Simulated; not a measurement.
# RbYSc: from a guess to a relaxed structure, part 2 of 2

Where does this trial cell of RbYSc go when cell and atoms are let free?

DFT PBE, scalar-relativistic, plane waves, PAW.

## (4) Coarse relaxation, continued

The end of the coarse run is made exact in the group found at a tolerance of 0.06 Å and reduced to its primitive cell.

The input, input.yaml:

```yaml
crystal:
  lattice:
    - [6.2435029344, 0.0, 0.0]
    - [-3.1217514672, 5.4070321498, 0.0]
    - [0.0, 0.0, 3.366979144]
  atoms:
    - { symbol: Rb, position: [0.0, 0.0, 0.0] }
    - { symbol: "Y", position: [0.6666666667, 0.3333333333, 0.5] }
    - { symbol: Sc, position: [0.3333333333, 0.6666666667, 0.5] }
basis:
  ecutwfc: 420
kpoints:
  mp_grid: { grid: [3, 3, 6] }
hamiltonian:
  xc: pbe
scf:
  occupations: { method: gaussian, width: 0.1 }
  lower_state_search: "off"
output:
  forces: true
  stress: true
  eigenvalues: true
relax:
  adjacent_minimum: "off"
  f_tol: 0.04
  max_steps: 70
  cell: { stress_tol: 0.4 }
```

Run with:

```console
dft run input.yaml --threads 1 --pin off --max-ram 2560MiB --backend cpu --events-out ev --progress --plain --runs-dir out
```

Standard output, cut to the lines that bear on the results:

```text
[...]
relax step   2: F+E_penalty+E_count = -9249.41424808 eV  Δ(F+E_penalty+E_count) = -7.902e-9 eV  max|allowed force component| = 5.474e-17 eV/Å  Δτ_max = 0.0000 Å  P = -0.023 GPa  Ω = 113.665 Å³  stress off target by 7.11e-2 GPa  SCF on the basis re-selected at this cell (its energy is not [...]
SCF converged after 6 iterations
Free energy (F): -9249.414248 eV
[...]
E sigma→0 (E₀):  -9249.391625 eV
Entropy (-TS):   -0.045246 eV (-15.082 meV/atom)
Fermi energy:    6.657567 eV
[...]
--- Forces (eV/Å), atoms counted from 1 ---
  atom   1  Rb     0.00000000    -0.00000000     0.00000000
  atom   2  Y      0.00000000    -0.00000000     0.00000000
  atom   3  Sc     0.00000000     0.00000000     0.00000000
[...]
--- Stress (GPa, compression-positive) ---
        0.001494       0.000000       0.000000
        0.000000       0.001494       0.000000
        0.000000       0.000000      -0.071124
  P = ⅓ Tr σ = -0.0227 GPa (-0.227 kbar)
--- Band table (eV; the first three rows and the last of 12) ---
  k-point 0: bands = ["-43.7568", "-36.6623", "-22.3594", "-22.3594", "-22.2631", "-21.0813", "-16.6384", "-16.6384", "-16.3696", "-5.2242", "-5.2242", "-4.5827", "2.7918", "6.0799", "6.4574", "6.5233", "6.5233", "7.0943", "7.0943", "8.5685"]
[...]
--- Relaxed structure (1 steps of the walk, 1 accepted, 1 SCFs on fresh bases) ---
  F+E_penalty+E_count = -9249.41424808 eV   max|allowed force component| = 5.474e-17 eV/Å   (the final SCF, on the basis selected at the relaxed cell)
  cell:  # Å, volume = 113.6652 Å³
    - [6.243502934403991, 0.0, 0.0]
    - [-3.1217514672019955, 5.407032149796544, 0.0]
    - [0.0, 0.0, 3.366979144]
  atoms:
    - { symbol: Rb, position: [0.0, 0.0, 0.0] }
    - { symbol: Y, position: [0.6666666666666666, 0.33333333333333326, 0.49999999999999994] }
    - { symbol: Sc, position: [0.33333333333333326, 0.6666666666666665, 0.49999999999999994] }
```

Wall time 7.2 s (1 thread of Arm Neoverse V1, shared host); peak memory 0.35 GiB.

## (5) Spin check on a coarse mesh

Edit input.yaml of step 4 so:

```diff
@@ -8,3 +8,3 @@
     - { symbol: "Y", position: [0.6666666667, 0.3333333333, 0.5] }
-    - { symbol: Sc, position: [0.3333333333, 0.6666666667, 0.5] }
+    - { symbol: Sc, position: [0.3333333333, 0.6666666667, 0.5], spin: 1.0 }
 basis:
@@ -22,6 +22,4 @@
   eigenvalues: true
-relax:
-  adjacent_minimum: "off"
-  f_tol: 0.04
-  max_steps: 70
-  cell: { stress_tol: 0.4 }
+  populations: true
+magnetization:
+  spin_polarized: true
```

Run with:

```console
dft run input.yaml --threads 1 --pin off --max-ram 2560MiB --backend cpu --events-out ev --progress --plain --runs-dir out
```

Standard output, cut to the lines that bear on the results:

```text
[...]
SCF converged after 21 iterations
Magnetization: 1.0612 μB (16.0306 up, 14.9694 down)
Absolute magnetization: 1.0623 μB (∫|ρ↑−ρ↓|, with the PAW one-centre terms)
Spin contamination: 0.0111 ħ² per cell (⟨S²⟩ above its minimum at these occupations)
Per-site moments (μB) at R_I (Å): [(0.011773943628231587, 1.3888788969), (0.20867743773825864, 1.3888788969), (0.37940896246099554, 1.3888788969)]
Free energy (F): -9249.437531 eV
[...]
E sigma→0 (E₀):  -9249.427463 eV
Entropy (-TS):   -0.020136 eV (-6.712 meV/atom)
Fermi energy:    6.682140 eV
[...]
--- Forces (eV/Å), atoms counted from 1 ---
  atom   1  Rb     0.00000000    -0.00000000     0.00000000
  atom   2  Y      0.00000000    -0.00000000     0.00000000
  atom   3  Sc     0.00000000     0.00000000     0.00000000
[...]
--- Stress (GPa, compression-positive) ---
       -0.108012       0.000000       0.000000
        0.000000      -0.108012       0.000000
        0.000000       0.000000       0.060311
  P = ⅓ Tr σ = -0.0519 GPa (-0.519 kbar)
--- Band table (eV; the first three rows and the last of 24) ---
  k-point 0 ↑: bands = ["-43.8258", "-36.6596", "-22.4512", "-22.4512", "-22.3061", "-21.0788", "-16.6674", "-16.6674", "-16.3448", "-5.2253", "-5.2253", "-4.5766", "2.6541", "6.0090", "6.3110", "6.3110", "6.3745", "6.9845", "6.9845", "8.4915"]
[...]
--- Löwdin populations: 3 sites ---
  site symbol       q [e]    m [muB]
     0     Rb      8.7402     0.0304
     1      Y     11.1874     0.3925
     2     Sc     10.7340     0.4991
  spilling = 0.010918 (of n_electrons = 31.000000)
```

It took 15 s on 1 thread of Arm Neoverse V1, shared host; peak memory 0.37 GiB.

Per atom:

| atom | moment in the atom's sphere (μB) | Löwdin electrons |
| --- | --- | --- |
| Rb1 | 0.01 | 8.74 |
| Y2 | 0.21 | 11.19 |
| Sc3 | 0.38 | 10.73 |

The Löwdin counts miss 0.34 of the 31 electrons, which the atomic orbitals do not span, so they are no charges.

The same cell is solved with trial moments on Sc. The largest site moment that stays is 0.38 μB and the cell's total 1.06 μB. The workflow keeps spin only above 0.25 μB on a site, so spin is kept from here on.

## (6) Final relaxation

The end of the coarse run is made exact in the group found at a tolerance of 0.06 Å and reduced to its primitive cell.

The input, input.yaml:

```yaml
crystal:
  lattice:
    - [6.2435029344, 0.0, 0.0]
    - [-3.1217514672, 5.4070321498, 0.0]
    - [0.0, 0.0, 3.366979144]
  atoms:
    - { symbol: Rb, position: [0.0, 0.0, 0.0] }
    - { symbol: "Y", position: [0.6666666667, 0.3333333333, 0.5], spin: 0.23 }
    - { symbol: Sc, position: [0.3333333333, 0.6666666667, 0.5], spin: 0.42 }
basis:
  ecutwfc: 420
kpoints:
  mp_grid: { grid: [12, 12, 14] }
hamiltonian:
  xc: pbe
scf:
  occupations: { method: gaussian, width: 0.1 }
output:
  forces: true
  stress: true
  eigenvalues: true
  populations: true
  write_density: true
  write_potential: true
  elf: true
  volumetric_format: npy
magnetization:
  spin_polarized: true
relax:
  adjacent_minimum: "off"
  f_tol: 0.01
  max_steps: 80
  cell: { stress_tol: 0.05 }
```

Run with:

```console
dft run input.yaml --threads 1 --pin off --max-ram 2560MiB --backend cpu --events-out ev --progress --plain --runs-dir out
```

Standard output, cut to the lines that bear on the results:

```text
Warning: RAYON_NUM_THREADS=1 ignored (pool sized by the plan → 1); use --threads N
[...]
Pseudopotentials: kind: paw
Pseudopotential: Rb, paw, valence charge 9, recommended cutoff 420 eV (normal), Rb.paw
Pseudopotential: Y, paw, valence charge 11, recommended cutoff 420 eV (normal), Y.paw
Pseudopotential: Sc, paw, valence charge 11, recommended cutoff 420 eV (normal), Sc.paw
Functional definition: PBE
[...]
Crystal: 3 atoms, lattice volume = 113.665 Å³
Basis set: ecut = 420 eV, 2243 PW (Γ), exchange–correlation on 90×90×48 points (8 copies of the dense FFT grid, shifted against one another)
Bands: 20, of which v1, the nominal top of the filled ones, is band 16 counted from 1 (15 counted from 0)
Symmetry: 12 space group operations
Space group: P-6m2 (ITA 187), of the structure as read, at distance tolerance 4.8e-5 Å
[...]
--- Relaxed structure (3 steps of the walk, 3 accepted, 1 SCFs on fresh bases) ---
  F+E_penalty+E_count = -9249.44060781 eV   max|allowed force component| = 5.397e-17 eV/Å   (the final SCF, on the basis selected at the relaxed cell)
  cell:  # Å, volume = 113.4508 Å³
    - [6.253706111421299, 1.3239095073881898e-33, 0.0]
    - [-3.1268530557106495, 5.415868360292842, 0.0]
    - [0.0, 0.0, 3.3496691455082193]
  atoms:
    - { symbol: Rb, position: [-1.7568986878476403e-34, -2.691212163677134e-34, 0.0] }
    - { symbol: Y, position: [0.6666666666666666, 0.3333333333333333, 0.49999999999999994] }
    - { symbol: Sc, position: [0.3333333333333333, 0.6666666666666666, 0.49999999999999994] }
--- Löwdin populations: 3 sites ---
  site symbol       q [e]    m [muB]
     0     Rb      8.7334     0.0431
     1      Y     11.1990     0.4114
     2     Sc     10.7323     0.5212
  spilling = 0.010814 (of n_electrons = 31.000000)
```

Wall time 9.8 min (1 thread of Arm Neoverse V1, shared host); peak memory 0.83 GiB.

The steps of the relaxation:

| step | E - E(step 1) (eV/cell) | largest force component (eV/Å) | pressure (GPa) | volume (Å³) |
| --- | --- | --- | --- | --- |
| 1 | 0.0000 | 0.0000 | -0.04 | 113.67 |
| 2 | -0.0003 | 0.0000 | -0.01 | 113.55 |
| 3 | -0.0004 | 0.0000 | 0.01 | 113.45 |
| 4 | -0.0004 | 0.0000 | 0.01 | 113.45 |

Step 1 is the start. Step 4 repeats the geometry before it on a plane-wave basis chosen anew for that cell, so its energy need not be comparable with the rows above.

|  | before | after | change |
| --- | --- | --- | --- |
| a (Å) | 6.244 | 6.254 | +0.2 % |
| b (Å) | 6.244 | 6.254 | +0.2 % |
| c (Å) | 3.367 | 3.350 | -0.5 % |
| volume (Å³/atom) | 37.89 | 37.82 | -0.2 % |
| shortest distance (Å) | 3.367 | 3.350 | -0.5 % |
| space group (0.01 Å) | P-6m2 | P-6m2 | same |

The run keeps the 12 symmetry operations of the start, so it could not have lowered the symmetry.

Site by site:

| atom | moment in the atom's sphere (μB) | Löwdin electrons |
| --- | --- | --- |
| Rb1 | 0.01 | 8.73 |
| Y2 | 0.22 | 11.20 |
| Sc3 | 0.40 | 10.73 |

The Löwdin counts miss 0.34 of the 31 electrons, which the atomic orbitals do not span, so they are no charges.

Density in a lattice plane of the grid's cell (edges 6.25 and 6.25 Å, at 0.500 of the third edge), which holds Y and Sc.

Values in e/Å³, 12 rows by 12 columns:
```
0.05 0.04 0.04 0.05 0.08 0.11 0.11 0.08 0.05 0.04 0.04 0.05
0.04 0.04 0.05 0.08 0.30 0.61 0.25 0.08 0.05 0.04 0.04 0.04
0.04 0.05 0.08 0.54 4.05 4.05 0.54 0.08 0.05 0.04 0.04 0.04
0.06 0.08 0.30 4.05 7.36 4.06 0.25 0.08 0.06 0.05 0.05 0.05
0.08 0.11 0.61 4.05 4.06 0.69 0.11 0.08 0.08 0.11 0.10 0.08
0.10 0.11 0.25 0.54 0.25 0.11 0.10 0.13 0.42 0.83 0.42 0.13
0.08 0.08 0.08 0.08 0.08 0.08 0.13 0.90 2.98 3.03 0.84 0.13
0.06 0.05 0.05 0.05 0.06 0.08 0.42 2.98 3.41 3.03 0.47 0.08
0.04 0.04 0.04 0.04 0.05 0.11 0.83 3.03 3.03 0.83 0.11 0.05
0.04 0.04 0.04 0.04 0.05 0.10 0.42 0.84 0.47 0.11 0.05 0.04
0.05 0.05 0.04 0.04 0.05 0.08 0.13 0.13 0.08 0.05 0.04 0.04
0.07 0.05 0.04 0.04 0.06 0.08 0.10 0.08 0.06 0.04 0.04 0.05
```
Columns run along the first of these edges and rows up along the second, over one cell in 12 and 12 even steps from the bottom left corner. Atoms in the plane (fractional): Y at (0.67, 0.33), Sc at (0.33, 0.67).

ELF in the same plane.

Values, 12 rows by 12 columns:
```
0.03 0.04 0.14 0.32 0.26 0.19 0.19 0.26 0.33 0.13 0.04 0.03
0.05 0.14 0.20 0.08 0.19 0.36 0.15 0.07 0.21 0.13 0.05 0.04
0.24 0.32 0.08 0.40 0.73 0.73 0.40 0.08 0.32 0.24 0.12 0.12
0.46 0.26 0.19 0.73 0.11 0.70 0.15 0.27 0.45 0.22 0.13 0.22
0.46 0.19 0.36 0.73 0.70 0.38 0.19 0.43 0.16 0.09 0.08 0.15
0.44 0.19 0.15 0.40 0.15 0.19 0.44 0.13 0.41 0.72 0.41 0.13
0.46 0.26 0.07 0.08 0.27 0.43 0.13 0.62 0.83 0.84 0.62 0.13
0.46 0.33 0.21 0.32 0.45 0.16 0.41 0.83 0.47 0.84 0.41 0.15
0.24 0.13 0.13 0.24 0.22 0.09 0.72 0.84 0.84 0.72 0.09 0.22
0.05 0.04 0.05 0.12 0.13 0.08 0.41 0.62 0.41 0.09 0.12 0.12
0.03 0.03 0.04 0.12 0.22 0.15 0.13 0.13 0.15 0.22 0.12 0.04
0.04 0.03 0.05 0.24 0.46 0.46 0.44 0.46 0.46 0.24 0.05 0.03
```
Columns run along the first of these edges and rows up along the second, over one cell in 12 and 12 even steps from the bottom left corner. Atoms in the plane (fractional): Y at (0.67, 0.33), Sc at (0.33, 0.67).

Both are smooth fields of the valence electrons: close to the nuclei they are not physical.

Spin density (up less down) in a lattice plane of the grid's cell (edges 6.25 and 6.25 Å, at 0.500 of the third edge), which holds Y and Sc.

Ten even steps from '0' (0.00 e/Å³) to '9' (0.20 e/Å³):
```
000000000111110000000000
000000000111110000000000
000000001121100000000000
000000012332100000000000
000000145554100000000000
000012479874100000000000
000113589742110000000000
111123576421111000000000
111123443211111100000011
111111111111111111111111
111000001111111112211111
100000000011111111111111
000000000000111000111100
000000000000122002210000
000000000000121012100000
000000000000111111000000
000000000000111110000000
000000000001111100000000
000000000001111000000000
000000000011111000000000
```
Columns run along the first of these edges and rows up along the second, over one cell in 24 and 20 even steps from the bottom left corner. Atoms in the plane (fractional): Y at (0.67, 0.33), Sc at (0.33, 0.67).

Maxima of ELF outside the ion cores: 0.79 between the atoms, 2.3 Å from Sc.

## (7) What came out

This closing draws on all 2 parts. Changes of volume or cell count from the first structure of part 1.

| quantity | value |
| --- | --- |
| symmetry at the end (tolerance 0.05 Å) | space group P-6m2 (No. 187) |
| conventional cell | a = 6.254 Å, b = 6.254 Å, c = 3.350 Å, α = 90.00°, β = 90.00°, γ = 120.00° |
| volume | 37.82 Å³/atom |
| energy over the elements | +0.80 eV/atom |
| gap on the mesh | none (metal) |
| total moment | 1.09 μB/cell |

In words: The space group P-6m2 (No. 187) is kept, and the volume per atom grows by 21.8 % from the first guess. With a positive formation energy it can't be a ground state. No finished test with a distortion of lower symmetry is shown, so the end may be a saddle point. Other magnetic orders were not searched.
